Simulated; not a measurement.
# CH₅FGe: a spread of methods and bases, part 2 of 2

Gaussian basis; the settings change from run to run. Earlier steps stand in the parts before.

### 6 r2SCANh/def2-TZVP

This run has multiplicity 3, D3(BJ) with three-body dispersion.

Contents of in.yaml:

```yaml
crystal:
  periodic: [false, false, false]
  atoms:
    - {symbol: F, position_ang: [-1.175267, 1.373864, -0.746612]}
    - {symbol: C, position_ang: [-0.559500, 0.135560, -0.840887]}
    - {symbol: Ge, position_ang: [0.561883, -0.194622, 0.750993]}
    - {symbol: H, position_ang: [0.047571, 0.121887, -1.750373]}
    - {symbol: H, position_ang: [-1.336427, -0.628728, -0.931062]}
    - {symbol: H, position_ang: [-0.313268, -0.173341, 2.012016]}
    - {symbol: H, position_ang: [1.219151, -1.577516, 0.599631]}
    - {symbol: H, position_ang: [1.647858, 0.885797, 0.850494]}
basis:
  gaussian: {orbitals: def2-TZVP}
magnetization: {spin_polarized: true, initial_magnetization: 2}
hamiltonian: {xc: {name: r2SCANh}, dispersion: d3bjatm}
output: {forces: true}
```

Launch:

```sh
dft run in.yaml --threads 2 --pin off --events-out ev --progress --plain --max-ram 4352MiB
```

What it wrote:

```text
Functional definition: r2SCANh
  name "r2SCANh"
  cite "Bursch, Neugebauer, Ehlert & Grimme, J. Chem. Phys. 156, 134105 (2022) doi:10.1063/5.0086040"
  cite "Furness, Kaplan, Ning, Perdew & Sun, J. Phys. Chem. Lett. 11, 8208 (2020) doi:10.1021/acs.jpclett.0c02405"
  cite "Furness, Kaplan, Ning, Perdew & Sun, J. Phys. Chem. Lett. 11, 9248 (2020) doi:10.1021/acs.jpclett.0c03077"
  parent r2scan
  parameter a = 0.1
  parameter k0 = 0.174
  parameter k1 = 0.065
  parameter a1 = 4.9479
  exchange = (1 - a)*r2scan_x(k0 = k0, k1 = k1, a1 = a1) + a*exact_x
  correlation = r2scan_c
933 factors; their error is unknown
mean field evaluation 1: about -60341.3548 eV, gradient 2.8e1 eV
mean field evaluation 2: about -60336.4221 eV, gradient 4.0e1 eV
mean field evaluation 4: about -60344.6140 eV, gradient 6.3e0 eV
mean field evaluation 8: about -60344.7880 eV, gradient 2.3e-1 eV
mean field evaluation 16: about -60344.8093 eV, gradient 1.3e-1 eV
mean field evaluation 32: about -60344.8245 eV, gradient 2.7e-1 eV
mean field -60344.90734278 eV, -2217.6344415999 hartree, gradient 9.4e-6 eV, S^2 2.007618; 5 other end points of the search recorded, 0 dependent functions left out
the calculation of the forces begins
reference -60344.90735547 eV, -2217.6344420663 hartree; 27, 25 occupied and 113, 115 virtual orbitals, 933 factors
Total energy: -60344.93934943 eV, -2217.6356178225 hartree
Atom 0 at    -1.175267     1.373864    -0.746612 Å, force     0.543007    -0.163134     0.769343 eV/Å
Atom 1 at    -0.559500     0.135560    -0.840887 Å, force    -2.362133    -0.968699    -4.881060 eV/Å
Atom 2 at     0.561883    -0.194622     0.750993 Å, force     1.495334     1.671120     4.049179 eV/Å
Atom 3 at     0.047571     0.121887    -1.750373 Å, force     0.818146     0.515833     0.194487 eV/Å
Atom 4 at    -1.336427    -0.628728    -0.931062 Å, force    -0.378058    -0.132486     0.901620 eV/Å
Atom 5 at    -0.313268    -0.173341     2.012016 Å, force     0.018506    -0.214214     0.000856 eV/Å
Atom 6 at     1.219151    -1.577516     0.599631 Å, force    -0.269585    -0.558991    -0.962487 eV/Å
Atom 7 at     1.647858     0.885797     0.850494 Å, force     0.134783    -0.149430    -0.071938 eV/Å
Dipole moment:     0.018898    -0.313788    -0.255606 e Å
```

Run time: 28 s. Hardware: 2 threads of Arm Neoverse V1, shared host; peak memory 0.61 GiB.

Largest force 5.508 eV/Å, dipole 1.95 D, ⟨S²⟩ 2.008.

### 7 B3LYP5/aug-cc-pVTZ

This run has the search for lower states set to full.

Edit in.yaml of step 6 so:

```diff
@@ -12,5 +12,4 @@
 basis:
-  gaussian: {orbitals: def2-TZVP}
-magnetization: {spin_polarized: true, initial_magnetization: 2}
-hamiltonian: {xc: {name: r2SCANh}, dispersion: d3bjatm}
-output: {forces: true}
+  gaussian: {orbitals: aug-cc-pVTZ}
+hamiltonian: {xc: {name: B3LYP5}}
+scf: {lower_state_search: full}
```

The command is unchanged.

What it wrote:

```text
Functional definition: B3LYP5
  name "B3LYP5"
  cite "Stephens, Devlin, Chabalowski & Frisch, J. Phys. Chem. 98, 11623 (1994) doi:10.1021/j100096a001"
  cite "Becke, Phys. Rev. A 38, 3098 (1988) doi:10.1103/PhysRevA.38.3098"
  cite "Lee, Yang & Parr, Phys. Rev. B 37, 785 (1988) doi:10.1103/PhysRevB.37.785"
  cite "Vosko, Wilk & Nusair, Can. J. Phys. 58, 1200 (1980) doi:10.1139/p80-159"
  parameter a0 = 0.2
  parameter ax = 0.72
  parameter ac = 0.81
  exchange = (1 - a0 - ax)*slater_x + ax*b88_x + a0*exact_x
  correlation = (1 - ac)*vwn5_c + ac*lyp_c
1215 factors; their error is unknown
mean field evaluation 1: about -60347.8514 eV, gradient 4.2e1 eV
mean field evaluation 2: about -60345.9415 eV, gradient 5.1e1 eV
mean field evaluation 4: about -60351.4465 eV, gradient 2.2e0 eV
mean field evaluation 8: about -60351.6350 eV, gradient 1.5e-1 eV
mean field evaluation 16: about -60348.0263 eV, gradient 4.3e1 eV
mean field -60351.63506282 eV, -2217.8816807512 hartree, gradient 2.7e-5 eV, S^2 0.000000; 0 other end points of the search recorded, 0 dependent functions left out
reference -60351.63536076 eV, -2217.8816917002 hartree; 26, 26 occupied and 240, 240 virtual orbitals, 1215 factors
Total energy: -60351.63536076 eV, -2217.8816917002 hartree
```

Run time: 6 s. Hardware: 2 threads of Arm Neoverse V1, shared host; peak memory 0.52 GiB.

### 8 PBE0-DH/cc-pVTZ

This run has density fitting with def2-universal-jkfit, a grid of angular degree 47, the search for lower states set to full.

Edit in.yaml of step 7 so:

```diff
@@ -12,4 +12,4 @@
 basis:
-  gaussian: {orbitals: aug-cc-pVTZ}
-hamiltonian: {xc: {name: B3LYP5}}
+  gaussian: {orbitals: cc-pVTZ, fitting: {mean_field: def2-universal-jkfit}, final_grid: {core_spheres: 20, valence_spheres: 16, degree: 47}}
+hamiltonian: {xc: {name: PBE0-DH}}
 scf: {lower_state_search: full}
```

Same command.

What it wrote:

```text
Functional definition: PBE0-DH
  name "PBE0-DH"
  cite "Brémond & Adamo, J. Chem. Phys. 135, 024106 (2011) doi:10.1063/1.3604569"
  cite "Perdew, Burke & Ernzerhof, Phys. Rev. Lett. 77, 3865 (1996) doi:10.1103/PhysRevLett.77.3865"
  parameter a = 1/2
  parameter c = 1/8
  exchange = (1 - a)*pbe_x + a*exact_x
  correlation = (1 - c)*pbe_c + c*(mp2_os + mp2_ss)
508 factors; integrals over basis functions are off by at most 1.1e0 eV
mean field evaluation 1: about -60337.6430 eV, gradient 2.5e1 eV
mean field evaluation 2: about -60337.6427 eV, gradient 2.5e1 eV
mean field evaluation 4: about -60338.8337 eV, gradient 2.2e0 eV
mean field evaluation 8: about -60338.8416 eV, gradient 2.5e-2 eV
mean field -60338.84161848 eV, -2217.4115303432 hartree, gradient 7.7e-6 eV, S^2 0.000000; 0 other end points of the search recorded, 0 dependent functions left out
11 core orbitals not correlated: weight in the atoms' cores, before any rotation towards them, 1.000 or more for the frozen orbitals, at most 0.000 for the correlated occupied ones
reference -60338.84163791 eV, -2217.4115310574 hartree; 15, 15 occupied and 147, 147 virtual orbitals, 508 factors
second order -21.03521192 eV of doubles, -0.00000000 eV of singles
Total energy: -60341.47103940 eV, -2217.5081597799 hartree
```

Wall time 4.9 s (2 threads of Arm Neoverse V1, shared host).

### 9 B3LYP5/def2-TZVPP

Options: a point charge of 1.00 e beside it, the search for lower states set to full.

Edit in.yaml of step 8 so:

```diff
@@ -12,4 +12,5 @@
 basis:
-  gaussian: {orbitals: cc-pVTZ, fitting: {mean_field: def2-universal-jkfit}, final_grid: {core_spheres: 20, valence_spheres: 16, degree: 47}}
-hamiltonian: {xc: {name: PBE0-DH}}
+  gaussian: {orbitals: def2-TZVPP, point_charges: [{charge: 1.00, position_ang: [4.501, -0.707, 0.915]}]}
+hamiltonian: {xc: {name: B3LYP5}}
 scf: {lower_state_search: full}
+output: {forces: true}
```

Same command.

What it wrote:

```text
Functional definition: B3LYP5
  name "B3LYP5"
  cite "Stephens, Devlin, Chabalowski & Frisch, J. Phys. Chem. 98, 11623 (1994) doi:10.1021/j100096a001"
  cite "Becke, Phys. Rev. A 38, 3098 (1988) doi:10.1103/PhysRevA.38.3098"
  cite "Lee, Yang & Parr, Phys. Rev. B 37, 785 (1988) doi:10.1103/PhysRevB.37.785"
  cite "Vosko, Wilk & Nusair, Can. J. Phys. 58, 1200 (1980) doi:10.1139/p80-159"
  parameter a0 = 0.2
  parameter ax = 0.72
  parameter ac = 0.81
  exchange = (1 - a0 - ax)*slater_x + ax*b88_x + a0*exact_x
  correlation = (1 - ac)*vwn5_c + ac*lyp_c
1020 factors; their error is unknown
mean field evaluation 1: about -60347.7604 eV, gradient 4.0e1 eV
mean field evaluation 2: about -60346.3980 eV, gradient 4.8e1 eV
mean field evaluation 4: about -60350.5990 eV, gradient 1.6e0 eV
mean field evaluation 8: about -60350.8196 eV, gradient 5.0e-2 eV
mean field evaluation 16: about -60347.9753 eV, gradient 4.0e1 eV
mean field -60350.81957520 eV, -2217.8517121339 hartree, gradient 4.9e-5 eV, S^2 0.000000; 0 other end points of the search recorded, 0 dependent functions left out
the calculation of the forces begins
reference -60350.81980945 eV, -2217.8517207424 hartree; 26, 26 occupied and 154, 154 virtual orbitals, 1020 factors
Total energy: -60350.81980945 eV, -2217.8517207424 hartree
Atom 0 at    -1.175267     1.373864    -0.746612 Å, force     0.036691     0.088443     0.100820 eV/Å
Atom 1 at    -0.559500     0.135560    -0.840887 Å, force    -0.044300    -0.094431    -0.404662 eV/Å
Atom 2 at     0.561883    -0.194622     0.750993 Å, force    -0.641962     0.025868     0.147365 eV/Å
Atom 3 at     0.047571     0.121887    -1.750373 Å, force    -0.054635    -0.005742     0.028489 eV/Å
Atom 4 at    -1.336427    -0.628728    -0.931062 Å, force     0.093370     0.018729     0.063051 eV/Å
Atom 5 at    -0.313268    -0.173341     2.012016 Å, force     0.187924    -0.009959     0.012520 eV/Å
Atom 6 at     1.219151    -1.577516     0.599631 Å, force     0.263222    -0.121716     0.014874 eV/Å
Atom 7 at     1.647858     0.885797     0.850494 Å, force     0.329514     0.059398     0.032860 eV/Å
Dipole moment:    -0.245332    -0.236077    -0.129373 e Å
```

Run time: 3.5 s. Hardware: 2 threads of Arm Neoverse V1, shared host.

Largest force 0.659 eV/Å, dipole 1.75 D.

### 10 PBE/def2-mTZVPP

This run has charge +1, multiplicity 2, D3(BJ) dispersion.

Edit in.yaml of step 9 so:

```diff
@@ -12,5 +12,5 @@
 basis:
-  gaussian: {orbitals: def2-TZVPP, point_charges: [{charge: 1.00, position_ang: [4.501, -0.707, 0.915]}]}
-hamiltonian: {xc: {name: B3LYP5}}
-scf: {lower_state_search: full}
-output: {forces: true}
+  gaussian: {orbitals: def2-mTZVPP}
+total_charge: 1
+magnetization: {spin_polarized: true, initial_magnetization: 1}
+hamiltonian: {xc: {name: PBE}, dispersion: d3bj}
```

Same command.

What it wrote:

```text
Functional definition: PBE
  name "PBE"
  cite "Perdew, Burke & Ernzerhof, Phys. Rev. Lett. 77, 3865 (1996) doi:10.1103/PhysRevLett.77.3865"
  parent pbe
  parameter kappa = 0.804
  parameter beta = 0.06672455060314922
  exchange = pbe_x(kappa = kappa, mu = beta*pi^2/3)
  correlation = pbe_c(beta = beta)
969 factors; their error is unknown
mean field evaluation 1: about -60314.7322 eV, gradient 6.3e1 eV
mean field evaluation 2: about -60011.0116 eV, gradient 2.1e2 eV
mean field evaluation 4: about -60320.7013 eV, gradient 5.5e1 eV
mean field evaluation 8: about -60331.0489 eV, gradient 1.3e0 eV
mean field evaluation 16: about -60331.0405 eV, gradient 1.8e-2 eV
mean field evaluation 32: about -60328.4579 eV, gradient 1.4e1 eV
mean field -60331.04047025 eV, -2217.1248434338 hartree, gradient 8.0e-6 eV, S^2 0.751312; 7 other end points of the search recorded, 0 dependent functions left out
reference -60331.04050052 eV, -2217.1248445460 hartree; 26, 25 occupied and 78, 79 virtual orbitals, 969 factors
Total energy: -60331.15566087 eV, -2217.1290766109 hartree
```

Run time: 5.5 s. Hardware: 2 threads of Arm Neoverse V1, shared host.

⟨S²⟩ 0.751.

### 11 The runs in one table

| level | charge | multiplicity | geometry | functions | energy (eV) | time |
| --- | --- | --- | --- | --- | --- | --- |
| PBEsol/x2c-TZVPPall | 0 | 1 | scaled | 180 | -60882.283 | 1.9 s |
| PBE/def2-mTZVP | 0 | 1 | scaled | 89 | -60336.240 | 1.2 s |
| PBEsol/def2-TZVPP | 0 | 1 | relaxed | 180 | -60287.989 | 2.3 s |
| BHLYP/cc-pVDZ | 0 | 1 | shaken | 80 | -60349.686 | 1.4 s |
| r2SCANh/def2-TZVP | 0 | 3 | relaxed | 140 | -60344.939 | 28 s |
| B3LYP5/aug-cc-pVTZ | 0 | 1 | relaxed | 266 | -60351.635 | 6 s |
| PBE0-DH/cc-pVTZ | 0 | 1 | relaxed | 173 | -60341.471 | 4.9 s |
| B3LYP5/def2-TZVPP | 0 | 1 | relaxed, point charge | 180 | -60350.820 | 3.5 s |
| PBE/def2-mTZVPP | 1 | 2 | relaxed | 104 | -60331.156 | 5.5 s |

### 12 What came out

What follows sums up all 2 parts.

```
                                         quantity                    value
                                             runs                        9
                                         quickest    PBE/def2-mTZVP, 1.2 s
                                          slowest  r2SCANh/def2-TZVP, 28 s
spread of total energies, same state and geometry                  63.6 eV
```

In words: r2SCANh/def2-TZVP took 23 times as long as PBE/def2-mTZVP. The jobs differ in tasks and options as well as level. At the PBE0-D4/def2-TZVP geometry and in the same state, runs without warnings or point charges leave forces up to 0.35 eV/Å (PBEsol/def2-TZVPP), against 4.5 eV/Å where the atoms were moved.
